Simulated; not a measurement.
# F on SiNi3 (100), part 2 of 3

Aim: for SiNi3, prepare the clean (100) slab, then compare the adsorption sites of F.

DFT PBEsol, scalar-relativistic, plane waves, PAW. The steps go on from the part before.

## (5) Start: F, top (Ni)

Contents of input.yaml:

```yaml
crystal:
  lattice:
    - [3.4612457561, 0.0, 0.0]
    - [0.0, 3.4612457561, 0.0]
    - [0.0, 0.0, 29.3837372682]
  atoms:
    - { symbol: Ni, position: [0.0, 0.5, 0.2892756603] }
    - { symbol: Ni, position: [0.5, 0.0, 0.2892756603] }
    - { symbol: Si, position: [0.0, 0.0, 0.3481729633] }
    - { symbol: Ni, position: [0.5, 0.5, 0.3481729633] }
    - { symbol: Ni, position: [0.0, 0.5, 0.4070702663] }
    - { symbol: Ni, position: [0.5, 0.0, 0.4070702663] }
    - { symbol: Si, position: [0.0, 0.0, 0.4661395359] }
    - { symbol: Ni, position: [0.5, 0.5, 0.4659331726] }
    - { symbol: Ni, position: [0.0, 0.5, 0.524869629] }
    - { symbol: Ni, position: [0.5, 0.0, 0.524869629] }
    - { symbol: Si, position: [0.0, 0.0, 0.5847470449] }
    - { symbol: Ni, position: [0.5, 0.5, 0.5831548156] }
    - { symbol: Ni, position: [0.0, 0.5, 0.6394892932] }
    - { symbol: Ni, position: [0.5, 0.0, 0.6394892932] }
    - { symbol: F, position: [0.0, 0.5, 0.701428317] }
basis:
  ecutwfc: 420
kpoints:
  mp_grid: { grid: [8, 8, 1] }
hamiltonian:
  xc: pbesol
scf:
  occupations: { method: gaussian, width: 0.1 }
output:
  forces: true
  eigenvalues: true
  write_density: true
  write_potential: true
  elf: true
  volumetric_format: npy
relax:
  adjacent_minimum: "off"
  f_tol: 0.03
  max_steps: 70
  constraints: [{ sites: [0, 1, 2, 3, 4, 5] }]
efield:
  axis: 3
  dipole_correction: true
  ramp_width: 0.04
```

The run is started by

```
$ dft run input.yaml --threads 4 --pin off --max-ram 10240MiB --backend cpu --events-out ev --progress --plain --runs-dir out
```

Output:

```text
Warning: RAYON_NUM_THREADS=4 ignored (pool sized by the plan → 4); use --threads N
Engine: dft, aarch64-unknown-linux-gnu
Pseudopotentials: kind: paw
Pseudopotential: Ni, paw, valence charge 18, recommended cutoff 420 eV (normal), Ni.paw
Pseudopotential: Si, paw, valence charge 4, recommended cutoff 420 eV (normal), Si.paw
Pseudopotential: F, paw, valence charge 7, recommended cutoff 420 eV (normal), F.paw
Functional definition: PBEsol
  exchange = pbesol_x
  correlation = pbesol_c
Crystal: 15 atoms, lattice volume = 352.024 Å³
Basis set: ecut = 420 eV, 6855 PW (Γ), exchange–correlation on 48×48×400 points (8 copies of the dense FFT grid, shifted against one another)
Bands: 131, of which v1, the nominal top of the filled ones, is band 109 counted from 1 (108 counted from 0)
Symmetry: 4 space group operations
Space group: Pmm2 (ITA 25), of the structure as read, at distance tolerance 7.1e-5 Å
k-points: 25 of 64
Non-local potential: Ni, projectors of the file, l = 0: 3, l = 1: 2, l = 2: 3, l = 3: 1
Non-local potential: Si, projectors of the file, l = 0: 2, l = 1: 2, l = 2: 2
Non-local potential: F, projectors of the file, l = 0: 2, l = 1: 2, l = 2: 1
PAW form: soft (Blöchl's): semilocal exchange-correlation on the pseudo side does not see the compensation charge
PAW frozen core: Ni, regenerated for the run's functional, and the local potential with it (the file was generated under x = pbe(κ = 0.804, μ = 0.2195149727645171), c = pbe(β = 0.06672455060314922))
PAW frozen core: Si, regenerated for the run's functional, and the local potential with it (the file was generated under x = pbe(κ = 0.804, μ = 0.2195149727645171), c = pbe(β = 0.06672455060314922))
PAW frozen core: F, regenerated for the run's functional, and the local potential with it (the file was generated under x = pbe(κ = 0.804, μ = 0.2195149727645171), c = pbe(β = 0.06672455060314922))
PAW one-centre angular grid: Ni, 590 points (default); XC on 64 Gauss nodes
PAW one-centre angular grid: Si, 110 points (default); XC on 64 Gauss nodes
PAW one-centre angular grid: F, 110 points (default); XC on 64 Gauss nodes
Initial density: superposition of atomic densities (neutral atoms: chi_scale 0, normalization atom), corrected by the library's trained network
Initial wavefunctions: pseudopotential atomic-orbital guess
Functional: x = pbesol(κ = 0.804, μ = 0.12345679012345678), c = pbesol(β = 0.046)
SCF iter   1: F=—  HF=-66521.849062 eV  |F-HF|=—  |Δ(HF+E_count)|=         —  Δρ=4.19e-2  dr2=4.89e1  ethr=1.77e-3  p=-0.268 e·Å  D=-1.38e-1 V/Å  ΔV_dip=4.04 eV  dr2_dipole=2.59e1  V_vac-E_F(+/−)=8.94/4.90 eV  ⟨swp⟩=10.0  Hψ=17395  notcnv=0  defer=112
efield: sawtooth ramp at fractional position 0.9754 (placed from the atoms, in the widest stretch of the axis that holds none; the zero of the levels goes with the place), width 0.0400; the density the first Hamiltonian is built on has a dipole p = -0.268 e·Å; the dipole correction subtracts the counter field D = -1.38e-1 V/Å, which shifts the + side's vacuum level by +4.04 eV against the − side's; the planar-averaged density in the ramp window peaks in size at 1.5e-5 e/Å³
preconditioner: auto → LDOS  [metal: Δε(μ)=0.005 eV  Ē_g=7.326 eV  σ=0.100 eV  W_gap=0.03  n_scr=90 (ndim 8)  ℏωp=22.5 eV  f_vac=0.527  D(μ)=11.54/eV (n_scr^D=82)  β→1.0]
SCF iter   2: F=—  HF=-66522.140024 eV  |F-HF|=—  |Δ(HF+E_count)|=   2.91e-1  Δρ=5.29e-2  dr2=3.93e1  ethr=1.77e-3  p=-0.179 e·Å  D=-9.22e-2 V/Å  ΔV_dip=2.71 eV  dr2_dipole=1.71e1  V_vac-E_F(+/−)=8.58/5.87 eV  ⟨swp⟩=2.5  Hψ=5413  notcnv=0  defer=335
SCF iter   3: F=—  HF=-66521.574362 eV  |F-HF|=—  |Δ(HF+E_count)|=   5.66e-1  Δρ=3.23e-2  dr2=1.66e1  ethr=1.77e-3  p=-0.198 e·Å  D=-1.02e-1 V/Å  ΔV_dip=2.98 eV  dr2_dipole=7.26e0  V_vac-E_F(+/−)=8.57/5.59 eV  ⟨swp⟩=2.1  Hψ=3892  notcnv=0  defer=342
SCF iter   4: F=—  HF=-66521.392780 eV  |F-HF|=—  |Δ(HF+E_count)|=   1.82e-1  Δρ=6.11e-3  dr2=4.82e-1  ethr=1.77e-3  p=-0.219 e·Å  D=-1.12e-1 V/Å  ΔV_dip=3.30 eV  dr2_dipole=2.69e-1  V_vac-E_F(+/−)=8.41/5.11 eV  ⟨swp⟩=2.3  Hψ=4118  notcnv=0  defer=342
SCF iter   5: F=—  HF=-66521.396912 eV  |F-HF|=—  |Δ(HF+E_count)|=   4.13e-3  Δρ=4.01e-3  dr2=8.52e-2  ethr=2.22e-4  p=-0.218 e·Å  D=-1.12e-1 V/Å  ΔV_dip=3.29 eV  dr2_dipole=2.30e-2  V_vac-E_F(+/−)=8.42/5.13 eV  ⟨swp⟩=2.0  Hψ=4899  notcnv=0  defer=339
SCF iter   6: F=—  HF=-66521.397023 eV  |F-HF|=—  |Δ(HF+E_count)|=   1.10e-4  Δρ=1.81e-3  dr2=1.62e-2  ethr=3.93e-5  p=-0.215 e·Å  D=-1.10e-1 V/Å  ΔV_dip=3.24 eV  dr2_dipole=3.95e-4  V_vac-E_F(+/−)=8.37/5.13 eV  ⟨swp⟩=1.5  Hψ=3119  notcnv=0  defer=339
SCF iter   7: F=—  HF=-66521.398573 eV  |F-HF|=—  |Δ(HF+E_count)|=   1.55e-3  Δρ=1.35e-3  dr2=5.73e-3  ethr=7.47e-6  p=-0.214 e·Å  D=-1.10e-1 V/Å  ΔV_dip=3.23 eV  dr2_dipole=4.83e-6  V_vac-E_F(+/−)=8.35/5.12 eV  ⟨swp⟩=2.2  Hψ=4055  notcnv=0  defer=339
SCF iter   8: F=—  HF=-66521.398754 eV  |F-HF|=—  |Δ(HF+E_count)|=   1.82e-4  Δρ=6.42e-4  dr2=3.11e-3  ethr=2.64e-6  p=-0.213 e·Å  D=-1.10e-1 V/Å  ΔV_dip=3.22 eV  dr2_dipole=9.37e-4  V_vac-E_F(+/−)=8.32/5.10 eV  ⟨swp⟩=2.0  Hψ=4308  notcnv=0  defer=339
SCF iter   9: F=—  HF=-66521.398805 eV  |F-HF|=—  |Δ(HF+E_count)|=   5.08e-5  Δρ=3.72e-4  dr2=8.83e-4  ethr=1.43e-6  p=-0.213 e·Å  D=-1.09e-1 V/Å  ΔV_dip=3.21 eV  dr2_dipole=8.69e-5  V_vac-E_F(+/−)=8.32/5.10 eV  ⟨swp⟩=1.5  Hψ=3351  notcnv=0  defer=339
SCF iter  10: F=—  HF=-66521.398857 eV  |F-HF|=—  |Δ(HF+E_count)|=   5.21e-5  Δρ=1.95e-4  dr2=1.74e-4  ethr=4.07e-7  p=-0.213 e·Å  D=-1.09e-1 V/Å  ΔV_dip=3.21 eV  dr2_dipole=7.96e-7  V_vac-E_F(+/−)=8.32/5.10 eV  ⟨swp⟩=1.8  Hψ=3664  notcnv=0  defer=339
SCF iter  11: F=-66521.398897 eV  HF=-66521.398897 eV  |F-HF|=4.65e-7  |Δ(HF+E_count)|=   3.97e-5  Δρ=6.82e-5  dr2=1.54e-5  ethr=1.04e-8  p=-0.213 e·Å  D=-1.09e-1 V/Å  ΔV_dip=3.21 eV  dr2_dipole=9.14e-9  V_vac-E_F(+/−)=8.32/5.10 eV  ⟨swp⟩=25.7  Hψ=42408  notcnv=0
SCF 1 converged in 11 iterations: F = -66521.398897 eV  dr2 = 1.54e-5
  Residual-converged pass: ⟨swp⟩=1.1  Hψ=3377  notcnv=0  max |occ|·‖R‖ = 7.1e-9 eV (tolerance 1.0e-8 eV)  dr2=1.54e-5  dr2_onsite=2.23e-6  max |Δocc| = 1.4e-11
relax step   1: F+E_penalty+E_count = -66521.39889655 eV  Δ(F+E_penalty+E_count) = +0.000e0 eV  max|allowed force component| = 1.550e0 eV/Å  Δτ_max = 0.0000 Å  (11 SCF iters, dr2 threshold 2.25e-5 eV, accepted)
[... 13 lines left out ...]
relax step   2: F+E_penalty+E_count = -66521.45063402 eV  Δ(F+E_penalty+E_count) = -5.174e-2 eV  max|allowed force component| = 9.173e-1 eV/Å  Δτ_max = 0.0378 Å  (7 SCF iters, dr2 threshold 1.00e-4 eV, accepted)
[... 10 lines left out ...]
relax step   3: F+E_penalty+E_count = -66521.47259443 eV  Δ(F+E_penalty+E_count) = -2.196e-2 eV  max|allowed force component| = 1.732e-1 eV/Å  Δτ_max = 0.0425 Å  (7 SCF iters, dr2 threshold 5.26e-5 eV, accepted)
[... 10 lines left out ...]
relax step   4: F+E_penalty+E_count = -66521.47370824 eV  Δ(F+E_penalty+E_count) = -1.114e-3 eV  max|allowed force component| = 2.869e-2 eV/Å  Δτ_max = 0.0156 Å  (7 SCF iters, dr2 threshold 1.88e-6 eV, accepted)
[... 13 lines left out ...]
relax step   5: F+E_penalty+E_count = -66521.47370979 eV  Δ(F+E_penalty+E_count) = -1.546e-6 eV  max|allowed force component| = 2.872e-2 eV/Å  Δτ_max = 0.0000 Å  (7 SCF iters, accepted)
WARN: The output density's exchange-correlation potential varies sharply where the density is thin. Do not read a vacuum level from v_tot or v_xc, or from such a field of the output density. On a cell that repeats whose density bears no net charge and no dipole along the vacuum's axis use v_es (v_loc + v_h of the components); under efield.dipole_correction with no amplitude use v_es + v_field, which holds any external_charges[].barrier, or the levels of the report's work_function block, which leave it out; under a non-zero efield.amplitude the vacuum is tilted and has no level; on a cell that repeats and bears such a dipole with no correction it is tilted too, and efield.dipole_correction with no amplitude gives each side of its ramp a level where efield: is served; in a cell that repeats whose density bears a net charge (total_charge, or a fill off its count) it is curved and has none; of a slab under crystal.periodic whose density bears no net charge use v_es, which has a level on each side, short of where the two are joined; of another it falls or rises all the way out and has none; of a slab beside external_charges read slab_vacuum_level instead, which it has where they leave it neutral. The grid or the basis barely resolves most such structure, and the values can differ between equally converged runs; as a rule a tighter scf.convergence.dr2_threshold does not remove it. Where the density itself ripples (under the LDA too) a higher basis.ecutwfc lessens it. The files hold the spikes' plane waves up to the density's cutoff. Files: v_tot_of_output_density and the like, and their columns of v_z.tsv (output.write_potential); v_xc_of_output_density and the like, and their columns of v_comp_z.tsv (output.write_potential_components). Measured: with its Gaussian average of σ = 0.25 Å subtracted twice, the exchange-correlation potential is over 0.1 eV at 24 of the grid points where the equally averaged density (valence and model cores) is under 1e-3 e/Å³, and 0.292 eV at the most among them, at an averaged density of 9.0e-7 e/Å³. The input density's (outcome.potential() and, of a run that writes arrays, v_tot and v_xc) is over 0.1 eV, so measured, at 35 points of its own thin density, 0.150 eV at the most. See output.write_potential in the manual, Limitations
SCF converged after 7 iterations
Free energy (F): -66521.473710 eV
Harris-Foulkes:  -66521.473710 eV  (|F-HF|=3.34e-8)
Internal energy: -66521.393036 eV  (E = F + TS)
E sigma→0 (E₀):  -66521.433373 eV
Entropy (-TS):   -0.080674 eV (-5.378 meV/atom)
Fermi energy:    4.004787 eV
Dipole field:    D = -0.092266 V/Å  (p = -0.179495 e·Å, saw-weighted, corrected)
Work function:   Φ+ = 7.8199 eV   Φ− = 5.1087 eV
Levels:          The Fermi level and band energies are counted from a zero that moves with the ramp; work functions are not
--- Per-component energies (eV) ---
  E_band       = -5965.729511
  E_kinetic    = 3467.291829
  E_local      = -592867.189066  (includes V_loc(G=0)·N_el)
  E_nonlocal   = 7165.112562
  E_hartree    = 291798.199558
  E_xc         = -1180.137939
  E_vxc        = -1455.427002  (∫ρ·V_xc dr)
  E_paw        = -19249.064951  (= ΣΔE_a)
  E_vpaw       = -5858.835103  (= ΣTr[D̂ρ^β])
  E_aug_tail   = 0.007315  (compensation charges beyond the density's cutoff)
  E_efield     = 0.008281  (sawtooth field / dipole correction)
  E_vefield    = -13.083076  (∫n·V_field dr)
  E_ewald      = 244342.072073
  E_core_change = 2.307302  (= ΣΔE_core)
  E_smearing   = -0.080674  (= −TS)
  E_closure    = 0.000000  (closes the sum)
  Σ components = -66521.473710   (vs F -66521.473710, Δ=0.00e0)
--- Forces (eV/Å), atoms counted from 1 ---
  atom   1  Ni     0.00000000     0.00000000     0.55853423
  atom   2  Ni     0.00000000     0.00000000     0.55558384
  atom   3  Si     0.00000000     0.00000000    -0.67440500
  atom   4  Ni     0.00000000     0.00000000    -0.39077991
  atom   5  Ni     0.00000000     0.00000000    -0.03251443
  atom   6  Ni     0.00000000     0.00000000    -0.01903839
  atom   7  Si     0.00000000     0.00000000    -0.00074321
  atom   8  Ni     0.00000000     0.00000000     0.00007965
  atom   9  Ni     0.00000000     0.00000000     0.01049911
  atom  10  Ni     0.00000000     0.00000000    -0.00070254
  atom  11  Si     0.00000000     0.00000000    -0.00230570
  atom  12  Ni     0.00000000     0.00000000     0.02872481
  atom  13  Ni     0.00000000     0.00000000     0.00988284
  atom  14  Ni     0.00000000     0.00000000    -0.02567664
  atom  15  F      0.00000000     0.00000000    -0.01712553
  max |Σ_I F_I| component: 1.31e-5 eV/Å
--- Band table (eV; the first three rows and the last of 25) ---
  k-point 0: bands = ["-99.0058", "-98.9876", "-98.9376", "-98.9223", "-98.9063", "-98.9005", "-98.8865", "-98.8737", "-98.3922", "-98.3494", "-98.3207", "-59.8169", "-59.6541", "-59.5803", "-59.5791", "-59.5469", "-59.5460", "-59.5438", "-59.5302", "-59.5294", "-59.5185", "-59.5002", "-59.4936", "-59.4916", "-59.4511", "-59.4498", "-59.4464", "-59.4304", "-59.3896", "-59.3894", "-59.3480", "-59.3443", "-59.3333", "-59.3274", "-59.3238", "-59.0381", "-59.0371", "-59.0061", "-58.9812", "-58.8760", "-58.8514", "-58.8507", "-58.8001", "-58.7761", "-18.0864", "-8.0657", "-7.4548", "-6.6049", "-3.5569", "-2.2810", "-1.1146", "-1.0175", "-0.9500", "-0.3911", "-0.2796", "-0.1445", "0.0164", "0.0695", "0.1002", "0.1354", "0.1930", "0.1930", "0.2098", "0.2788", "0.2944", "0.4765", "0.5022", "0.7355", "0.8491", "0.9769", "0.9773", "1.0950", "1.1528", "1.1685", "1.7285", "1.7340", "1.9753", "2.0635", "2.1238", "2.1509", "2.2064", "2.3541", "2.3882", "2.5274", "2.5367", "2.7588", "2.7833", "2.7909", "2.8718", "3.0264", "3.2130", "3.2266", "3.2345", "3.3379", "3.3684", "3.4401", "3.4852", "3.4879", "3.4902", "3.6721", "3.7780", "3.8228", "3.9465", "3.9469", "3.9484", "4.0347", "4.0582", "4.0693", "4.2875", "4.3433", "4.3453", "4.5182", "5.5781", "5.5817", "6.7428", "6.9372", "6.9402", "8.9141", "9.5108", "9.5870", "9.6809", "9.7609", "9.7640", "10.1734", "10.3293", "10.3659", "10.5098", "11.2229", "11.2834", "11.2873", "11.7342"]
[... 3 lines left out ...]
--- Relaxed structure (5 steps of the walk, 5 accepted, 0 SCFs on fresh bases) ---
  F+E_penalty+E_count = -66521.47370979 eV   max|allowed force component| = 2.872e-2 eV/Å
  atoms:
    - { symbol: Ni, position: [0.0, 0.5, 0.2892756603] }
    - { symbol: Ni, position: [0.5, 0.0, 0.2892756603] }
    - { symbol: Si, position: [0.0, 0.0, 0.3481729633] }
    - { symbol: Ni, position: [0.5, 0.5, 0.3481729633] }
    - { symbol: Ni, position: [0.0, 0.5, 0.4070702663] }
    - { symbol: Ni, position: [0.5, 0.0, 0.4070702663] }
    - { symbol: Si, position: [0.0, 0.0, 0.46565516286495595] }
    - { symbol: Ni, position: [0.5, 0.5, 0.46619607048570016] }
    - { symbol: Ni, position: [0.0, 0.5, 0.5250064336922867] }
    - { symbol: Ni, position: [0.5, 0.0, 0.5247865904964774] }
    - { symbol: Si, position: [0.0, 0.0, 0.5846614830905595] }
    - { symbol: Ni, position: [0.5, 0.5, 0.5830138109870369] }
    - { symbol: Ni, position: [0.0, 0.5, 0.6400065159187045] }
    - { symbol: Ni, position: [0.5, 0.0, 0.6407397274834684] }
    - { symbol: F, position: [0.0, 0.5, 0.6992235472037404] }
```

Run time: 5.5 min. Hardware: 4 threads of Arm Neoverse V2, shared host; peak memory 1.7 GiB.

The steps of the relaxation:

| step | E - E(step 1) (eV/cell) | largest force component (eV/Å) |
| --- | --- | --- |
| 1 | 0.0000 | 1.5497 |
| 2 | -0.0517 | 0.9173 |
| 3 | -0.0737 | 0.1732 |
| 4 | -0.0748 | 0.0287 |
| 5 | -0.0748 | 0.0287 |

Step 1 is the start.

This gives work function 7.82 eV (top face), 5.11 eV (bottom face); dipole along +c -0.179 e·Å per cell.

Density in a lattice plane of the grid's cell (edges 3.46 and 29.38 Å, at 0.000 of the third edge), which holds Ni and Si and F.

Ten even steps from '0' (0.00 e/Å³) to '9' (41.03 e/Å³):
```
000000
000000
000000
000000
000000
000300
000600
000000
000000
000000
000000
000900
000000
000600
000000
000000
000000
000000
000000
000000
```
Columns run along the first of these edges and rows up along the second, over one cell in 6 and 20 even steps from the bottom left corner. Atoms in the plane (fractional): Ni at (0.50, 0.29), Si at (0.00, 0.35), Ni at (0.50, 0.41), Si at (0.00, 0.47), Ni at (0.50, 0.53), Si at (0.00, 0.58), Ni at (0.50, 0.64), F at (0.50, 0.70).

ELF in the same plane.

Ten even steps from ' ' (0.00) to '@' (0.83):
```
            
            
            
            
      ..    
  --@@++@@--
::::--**--::
::**++::++**
**++::::::++
**++::::::++
--**++::++**
--::--##--::
**==++::++==
==----**----
..::......::
            
            
            
            
            
```
Columns run along the first of these edges and rows up along the second, over one cell in 6 and 20 even steps from the bottom left corner. Atoms in the plane (fractional): Ni at (0.50, 0.29), Si at (0.00, 0.35), Ni at (0.50, 0.41), Si at (0.00, 0.47), Ni at (0.50, 0.53), Si at (0.00, 0.58), Ni at (0.50, 0.64), F at (0.50, 0.70).

Both are smooth fields of the valence electrons: close to the nuclei they are not physical.

Outside the cores ELF peaks at 0.83 beside F, off the lines to its neighbours, 0.6 Å from F; 0.76 in the shell around F, 0.6 Å from F; 0.65 beside Si, off the lines to its neighbours, 1.0 Å from Si.

[end of part 2 of 3]
